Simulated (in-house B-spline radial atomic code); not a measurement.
# No⁴¹⁺: binding energies from hole states

Wanted: ΔSCF binding energies of No⁴¹⁺.

Program: in-house B-spline radial atomic code version 1. Level of theory: Dirac-Hartree-Fock, average of configuration, Fermi nucleus, basis-set limit. These are calculated values, not measurements, unless marked.

## 1. What is computed

| Quantity | Value |
| --- | --- |
| element | nobelium (Z = 102) |
| charge | +41 |
| electrons | 61 |
| configuration | [Kr] 4d10 4f14 5s1 |
| Hamiltonian | Dirac-Coulomb |
| nucleus | Fermi, rms radius 5.899 fm |

Outer shells as boxes (Hund's rule):

[Kr] 4d10 4f14 5s1
```
[Kr] core
4d [↑↓][↑↓][↑↓][↑↓][↑↓]
4f [↑↓][↑↓][↑↓][↑↓][↑↓][↑↓][↑↓]
5s [↑ ]
```

The boxes draw the filling by Hund's rule, which heavy ions in jj coupling don't follow; these runs average over all states of the configuration.

The run's settings:

```ini
Z = 102
electrons = 61.0
configuration = [Kr] 4d10 4f14 5s1
hamiltonian = dirac
method = hf
spin_polarised = False
nucleus = fermi
rms_radius = 5.8989240695087215
mass_number = 259
atomic_mass = 259.100998364
speed_of_light = 137.035999084
```

The reference is known from an earlier run: -35857.122304 hartree in all. Up to eight levels, counted from the top:

```
orbital  occupation  energy (eV)  <r> (bohr)
  4s1/2           2     -3524.18      0.2673
  4p1/2           2     -3316.95      0.2638
  4p3/2           4     -2873.86      0.2994
  4d3/2           4     -2551.70      0.2910
  4d5/2           6     -2472.13      0.3011
  4f5/2           6     -2052.73      0.2794
  4f7/2           8     -2030.12      0.2841
  5s1/2           1     -1742.88      0.5007
```

## 2. The 1s hole

The settings differ from step 1 so:

```diff
@@ -1,4 +1,4 @@
 Z = 102
-electrons = 61.0
-configuration = [Kr] 4d10 4f14 5s1
+electrons = 60.0
+configuration = 1s1 2s2 2p6 3s2 3p6 3d10 4s2 4p6 4d10 4f14 5s1
 hamiltonian = dirac
```

Main fields of the result record, rounded:

```text
{
  "status": "converged",
  "iterations": 14,
  "energy [hartree]": {"total": -30278.33788, "kinetic": 38766.6364818, "nuclear": -77606.6236901, "coulomb": 8979.92731426, "exact_exchange": -418.277985911},
  "breit [hartree]": {"gaunt": 32.62006, "retardation": -4.272024, "frequency_dependence": -0.8992343},
  "qed [hartree]": {"self_energy": 34.50203, "uehling": -9.935785, "wichmann_kroll": 0.5867001},
  "recoil [hartree]": 0.03773395,
  "total_with_corrections [hartree]": -30225.6984015,
  "orbitals [hartree, bohr; first row names the columns]": [
    ["name", "occ", "eps", "<r>"],
    ["1s1/2", 1.0, -5655.7386, 0.011855],
    ["2s1/2", 2.0, -1159.624, 0.047397],
    ["2p1/2", 2.0, -1131.3182, 0.037561],
    ["2p3/2", 4.0, -883.62792, 0.049229],
    ["3s1/2", 2.0, -347.21903, 0.12377],
    ["3p1/2", 2.0, -332.43654, 0.11508],
    ["3p3/2", 4.0, -272.9559, 0.13566],
    ["3d3/2", 4.0, -248.1581, 0.11619],
    ["3d5/2", 6.0, -236.86905, 0.12212],
    ["4s1/2", 2.0, -133.75149, 0.2643],
    ["4p1/2", 2.0, -126.46214, 0.25981],
    ["4p3/2", 4.0, -109.45989, 0.2953],
    ["4d3/2", 4.0, -97.492107, 0.28646],
    ["4d5/2", 6.0, -94.407879, 0.29659],
    ["4f5/2", 6.0, -78.726075, 0.27469],
    ["4f7/2", 8.0, -77.843742, 0.27938],
    ["5s1/2", 1.0, -69.7834, 0.49277]
  ],
  "sum_r [bohr^k]": {"-1": 761.0686, "1": 12.12718, "2": 3.536025},
  "energy_minus_base [hartree]": 5578.78442,
  "energy_minus_base_with_corrections [hartree]": 5539.65029
}
```

Run time: 0.94 s. Hardware: 1 thread, shared host.

energy_minus_base is the energy less that of the reference run.

## 3. The 2s hole

The settings differ from step 2 so:

```diff
@@ -2,3 +2,3 @@
 electrons = 60.0
-configuration = 1s1 2s2 2p6 3s2 3p6 3d10 4s2 4p6 4d10 4f14 5s1
+configuration = 1s2 2s1 2p6 3s2 3p6 3d10 4s2 4p6 4d10 4f14 5s1
 hamiltonian = dirac
```

Results of the run:

```text
{
  "status": "converged",
  "iterations": 13,
  "energy [hartree]": {"total": -34721.441017, "kinetic": 45080.8855115, "nuclear": -88496.4249392, "coulomb": 9167.01647123, "exact_exchange": -472.918060492},
  "breit [hartree]": {"gaunt": 57.14197, "retardation": -5.909888, "frequency_dependence": -1.703277},
  "qed [hartree]": {"self_energy": 50.46334, "uehling": -14.9499, "wichmann_kroll": 0.8876877},
  "recoil [hartree]": 0.03913173,
  "total_with_corrections [hartree]": -34635.4719566,
  "orbitals [hartree, bohr; first row names the columns]": [
    ["name", "occ", "eps", "<r>"],
    ["1s1/2", 2.0, -5604.284, 0.011619],
    ["2s1/2", 1.0, -1150.8389, 0.048408],
    ["2p1/2", 2.0, -1117.8121, 0.037925],
    ["2p3/2", 4.0, -876.69272, 0.049518],
    ["3s1/2", 2.0, -345.42978, 0.12418],
    ["3p1/2", 2.0, -330.15333, 0.11574],
    ["3p3/2", 4.0, -271.8335, 0.13613],
    ["3d3/2", 4.0, -247.87971, 0.11642],
    ["3d5/2", 6.0, -236.71064, 0.12229],
    ["4s1/2", 2.0, -133.27042, 0.26509],
    ["4p1/2", 2.0, -125.85103, 0.26094],
    ["4p3/2", 4.0, -109.15277, 0.29607],
    ["4d3/2", 4.0, -97.40828, 0.28679],
    ["4d5/2", 6.0, -94.358208, 0.29682],
    ["4f5/2", 6.0, -78.792762, 0.27448],
    ["4f7/2", 8.0, -77.907939, 0.27917],
    ["5s1/2", 1.0, -68.601345, 0.4937]
  ],
  "sum_r [bohr^k]": {"-1": 867.939, "1": 12.10769, "2": 3.541012},
  "energy_minus_base [hartree]": 1135.68129,
  "energy_minus_base_with_corrections [hartree]": 1129.87673
}
```

Wall time 0.91 s (1 thread, shared host).

Radial density 4πr²n(r) and radial functions P(r) = rR(r):

```
r (bohr)      4πr²n    2s1/2    5s1/2
 0.00112      43.41   1.6674   0.1827
 0.00164      65.54   2.0109   0.2190
 0.00242      94.67   2.3433   0.2524
 0.00356      126.7   2.5676   0.2711
 0.00524      153.2   2.5381   0.2571
 0.00771      162.6   2.0457   0.1856
  0.0114      152.3   0.8623   0.0325
  0.0167      144.6  -0.9865  -0.1836
  0.0246      165.0  -3.1242  -0.3709
  0.0362      182.6  -4.4950  -0.3086
  0.0533      156.8  -4.1101   0.1880
  0.0784      172.9  -2.2921   0.8052
   0.115      193.5  -0.6876   0.5694
   0.170      131.3  -0.1245  -0.7201
   0.250      145.2  -0.0421  -0.8791
   0.368      76.88   0.0463   0.9801
   0.542      11.05   0.0777   1.7026
   0.798     0.4576   0.0267   0.5872
    1.17   0.001938   0.0019   0.0428
    1.73  1.189e-07   0.0000   0.0003
```

On the record's full grid the radial density has clear maxima near r = 0.0077, 0.036, 0.095, 0.25 bohr.

X-ray form factor of the spherical density:

```
sinθ/λ (1/Å)  f (electrons)
           0         60.000
         0.1         59.740
         0.2         58.970
         0.3         57.719
         0.4         56.034
         0.6         51.616
         0.8         46.289
           1         40.646
         1.4         30.253
         1.8         22.587
         2.5         15.470
           4          9.837
           6          5.625
```

## 4. The 2p1/2 hole

In configurations, a minus sign after the shell means j = l − 1/2 and a plus sign j = l + 1/2; the count of electrons follows.

The settings differ from step 3 so:

```diff
@@ -2,3 +2,3 @@
 electrons = 60.0
-configuration = 1s2 2s1 2p6 3s2 3p6 3d10 4s2 4p6 4d10 4f14 5s1
+configuration = 1s2 2s2 2p-1 2p+4 3s2 3p6 3d10 4s2 4p6 4d10 4f14 5s1
 hamiltonian = dirac
```

Results of the run:

```text
{
  "status": "converged",
  "iterations": 9,
  "energy [hartree]": {"total": -34756.9406558, "kinetic": 45134.6406161, "nuclear": -88552.1538687, "coulomb": 9134.79039705, "exact_exchange": -474.21780025},
  "breit [hartree]": {"gaunt": 54.70616, "retardation": -5.709583, "frequency_dependence": -1.683176},
  "qed [hartree]": {"self_energy": 53.38551, "uehling": -15.81486, "wichmann_kroll": 0.9318282},
  "recoil [hartree]": 0.04352207,
  "total_with_corrections [hartree]": -34671.0812625,
  "orbitals [hartree, bohr; first row names the columns]": [
    ["name", "occ", "eps", "<r>"],
    ["1s1/2", 2.0, -5611.1667, 0.011609],
    ["2s1/2", 2.0, -1153.0918, 0.047619],
    ["2p1/2", 1.0, -1122.4644, 0.038039],
    ["2p3/2", 4.0, -879.50148, 0.049433],
    ["3s1/2", 2.0, -346.04443, 0.1241],
    ["3p1/2", 2.0, -330.07985, 0.11562],
    ["3p3/2", 4.0, -272.19492, 0.13599],
    ["3d3/2", 4.0, -247.832, 0.11642],
    ["3d5/2", 6.0, -236.87705, 0.12218],
    ["4s1/2", 2.0, -133.42564, 0.26478],
    ["4p1/2", 2.0, -125.84571, 0.26091],
    ["4p3/2", 4.0, -109.24927, 0.29583],
    ["4d3/2", 4.0, -97.398944, 0.2868],
    ["4d5/2", 6.0, -94.404337, 0.29665],
    ["4f5/2", 6.0, -78.775698, 0.27453],
    ["4f7/2", 8.0, -77.89309, 0.27921],
    ["5s1/2", 1.0, -66.401649, 0.49422]
  ],
  "sum_r [bohr^k]": {"-1": 868.5078, "1": 12.11329, "2": 3.539977},
  "energy_minus_base [hartree]": 1100.18165,
  "energy_minus_base_with_corrections [hartree]": 1094.26743
}
```

Run time: 0.68 s. Hardware: 1 thread, shared host.

## 5. The 2p3/2 hole

The settings differ from step 4 so:

```diff
@@ -2,3 +2,3 @@
 electrons = 60.0
-configuration = 1s2 2s2 2p-1 2p+4 3s2 3p6 3d10 4s2 4p6 4d10 4f14 5s1
+configuration = 1s2 2s2 2p-2 2p+3 3s2 3p6 3d10 4s2 4p6 4d10 4f14 5s1
 hamiltonian = dirac
```

Results of the run:

```text
{
  "status": "converged",
  "iterations": 9,
  "energy [hartree]": {"total": -34995.4592765, "kinetic": 46119.1516183, "nuclear": -89811.8373434, "coulomb": 9176.72622605, "exact_exchange": -479.499777406},
  "breit [hartree]": {"gaunt": 57.1792, "retardation": -5.695896, "frequency_dependence": -1.298482},
  "qed [hartree]": {"self_energy": 53.56873, "uehling": -16.0297, "wichmann_kroll": 0.947066},
  "recoil [hartree]": 0.04189762,
  "total_with_corrections [hartree]": -34906.7464621,
  "orbitals [hartree, bohr; first row names the columns]": [
    ["name", "occ", "eps", "<r>"],
    ["1s1/2", 2.0, -5602.3972, 0.011615],
    ["2s1/2", 2.0, -1150.7845, 0.047675],
    ["2p1/2", 2.0, -1118.3025, 0.037944],
    ["2p3/2", 3.0, -877.71777, 0.049698],
    ["3s1/2", 2.0, -345.65268, 0.12422],
    ["3p1/2", 2.0, -330.10545, 0.11576],
    ["3p3/2", 4.0, -271.6704, 0.13605],
    ["3d3/2", 4.0, -247.91402, 0.11641],
    ["3d5/2", 6.0, -236.56751, 0.12236],
    ["4s1/2", 2.0, -133.32123, 0.26496],
    ["4p1/2", 2.0, -125.83848, 0.26097],
    ["4p3/2", 4.0, -109.11321, 0.29615],
    ["4d3/2", 4.0, -97.419645, 0.28676],
    ["4d5/2", 6.0, -94.32691, 0.29691],
    ["4f5/2", 6.0, -78.797795, 0.27447],
    ["4f7/2", 8.0, -77.910852, 0.27917],
    ["5s1/2", 1.0, -66.366054, 0.49448]
  ],
  "sum_r [bohr^k]": {"-1": 880.8611, "1": 12.10711, "2": 3.541417},
  "energy_minus_base [hartree]": 861.663027,
  "energy_minus_base_with_corrections [hartree]": 858.602225
}
```

Run time: 0.68 s. Hardware: 1 thread, shared host.

## 6. The 3s hole

The settings differ from step 5 so:

```diff
@@ -2,3 +2,3 @@
 electrons = 60.0
-configuration = 1s2 2s2 2p-2 2p+3 3s2 3p6 3d10 4s2 4p6 4d10 4f14 5s1
+configuration = 1s2 2s2 2p6 3s1 3p6 3d10 4s2 4p6 4d10 4f14 5s1
 hamiltonian = dirac
```

Results of the run:

```text
{
  "status": "converged",
  "iterations": 13,
  "energy [hartree]": {"total": -35519.335922, "kinetic": 46456.5825047, "nuclear": -90785.1800275, "coulomb": 9299.66311971, "exact_exchange": -490.401518839},
  "breit [hartree]": {"gaunt": 60.01214, "retardation": -6.183349, "frequency_dependence": -1.658144},
  "qed [hartree]": {"self_energy": 53.08154, "uehling": -15.74989, "wichmann_kroll": 0.9321234},
  "recoil [hartree]": 0.04039606,
  "total_with_corrections [hartree]": -35428.8611085,
  "orbitals [hartree, bohr; first row names the columns]": [
    ["name", "occ", "eps", "<r>"],
    ["1s1/2", 2.0, -5590.831, 0.011619],
    ["2s1/2", 2.0, -1144.2922, 0.047814],
    ["2p1/2", 2.0, -1109.6276, 0.038062],
    ["2p3/2", 4.0, -870.41983, 0.04969],
    ["3s1/2", 1.0, -341.41706, 0.12595],
    ["3p1/2", 2.0, -327.49111, 0.11633],
    ["3p3/2", 4.0, -269.83722, 0.13683],
    ["3d3/2", 4.0, -245.9135, 0.1172],
    ["3d5/2", 6.0, -235.01543, 0.12304],
    ["4s1/2", 2.0, -132.84475, 0.26563],
    ["4p1/2", 2.0, -125.38851, 0.26185],
    ["4p3/2", 4.0, -108.78721, 0.29698],
    ["4d3/2", 4.0, -97.064395, 0.28786],
    ["4d5/2", 6.0, -94.062465, 0.29781],
    ["4f5/2", 6.0, -78.791288, 0.27487],
    ["4f7/2", 8.0, -77.916328, 0.27949],
    ["5s1/2", 1.0, -69.072588, 0.49423]
  ],
  "sum_r [bohr^k]": {"-1": 890.3968, "1": 12.06728, "2": 3.544609},
  "energy_minus_base [hartree]": 337.786382,
  "energy_minus_base_with_corrections [hartree]": 336.487579
}
```

Wall time 0.89 s (1 thread, shared host).

## 7. The 3p1/2 hole

The settings differ from step 6 so:

```diff
@@ -2,3 +2,3 @@
 electrons = 60.0
-configuration = 1s2 2s2 2p6 3s1 3p6 3d10 4s2 4p6 4d10 4f14 5s1
+configuration = 1s2 2s2 2p6 3s2 3p-1 3p+4 3d10 4s2 4p6 4d10 4f14 5s1
 hamiltonian = dirac
```

Results of the run:

```text
{
  "status": "converged",
  "iterations": 9,
  "energy [hartree]": {"total": -35535.5597246, "kinetic": 46480.5673225, "nuclear": -90813.5726452, "coulomb": 9288.51085786, "exact_exchange": -491.065259807},
  "breit [hartree]": {"gaunt": 59.52246, "retardation": -6.148029, "frequency_dependence": -1.67546},
  "qed [hartree]": {"self_energy": 53.74761, "uehling": -15.95153, "wichmann_kroll": 0.9421585},
  "recoil [hartree]": 0.04146655,
  "total_with_corrections [hartree]": -35445.0810377,
  "orbitals [hartree, bohr; first row names the columns]": [
    ["name", "occ", "eps", "<r>"],
    ["1s1/2", 2.0, -5592.2022, 0.011617],
    ["2s1/2", 2.0, -1145.192, 0.047768],
    ["2p1/2", 2.0, -1109.8289, 0.038092],
    ["2p3/2", 4.0, -871.04547, 0.049678],
    ["3s1/2", 2.0, -343.6706, 0.12466],
    ["3p1/2", 1.0, -328.47984, 0.11662],
    ["3p3/2", 4.0, -270.40743, 0.13671],
    ["3d3/2", 4.0, -245.71442, 0.11715],
    ["3d5/2", 6.0, -235.32782, 0.12297],
    ["4s1/2", 2.0, -132.98109, 0.26558],
    ["4p1/2", 2.0, -125.2958, 0.26168],
    ["4p3/2", 4.0, -108.84845, 0.29686],
    ["4d3/2", 4.0, -97.078276, 0.2878],
    ["4d5/2", 6.0, -94.099027, 0.29769],
    ["4f5/2", 6.0, -78.762162, 0.27496],
    ["4f7/2", 8.0, -77.941523, 0.27933],
    ["5s1/2", 1.0, -66.250897, 0.49531]
  ],
  "sum_r [bohr^k]": {"-1": 890.6805, "1": 12.07183, "2": 3.544586},
  "energy_minus_base [hartree]": 321.562579,
  "energy_minus_base_with_corrections [hartree]": 320.26765
}
```

It took 0.68 s on 1 thread, shared host.

## 8. What the holes cost

| hole | ΔSCF (eV) | with Breit, QED, recoil (eV) | −ε of the parent (eV) | −ε less ΔSCF (eV) |
| --- | --- | --- | --- | --- |
| 1s | 151806.5 | 150741.6 | 151900.9 | 94.44 |
| 2s | 30903.5 | 30745.5 | 30952.3 | 48.84 |
| 2p1/2 | 29937.5 | 29776.5 | 29992.4 | 54.91 |
| 2p3/2 | 23447.0 | 23363.8 | 23493.7 | 46.62 |
| 3s | 9191.64 | 9156.29 | 9213.39 | 21.75 |
| 3p1/2 | 8750.16 | 8714.93 | 8773.10 | 22.94 |

Relaxation of the remaining electrons brings each binding energy under −ε, by 94.4 eV for 1s and 22.94 eV for 3p1/2. The spin-orbit splitting of the 2p hole is 6412.78 eV with those corrections. Two partly filled shells share a symmetry and can mix in the average, which may lower the energy, in these hole states: 1s; 2s; 3s. Values are for the free ion, measured from the vacuum level.
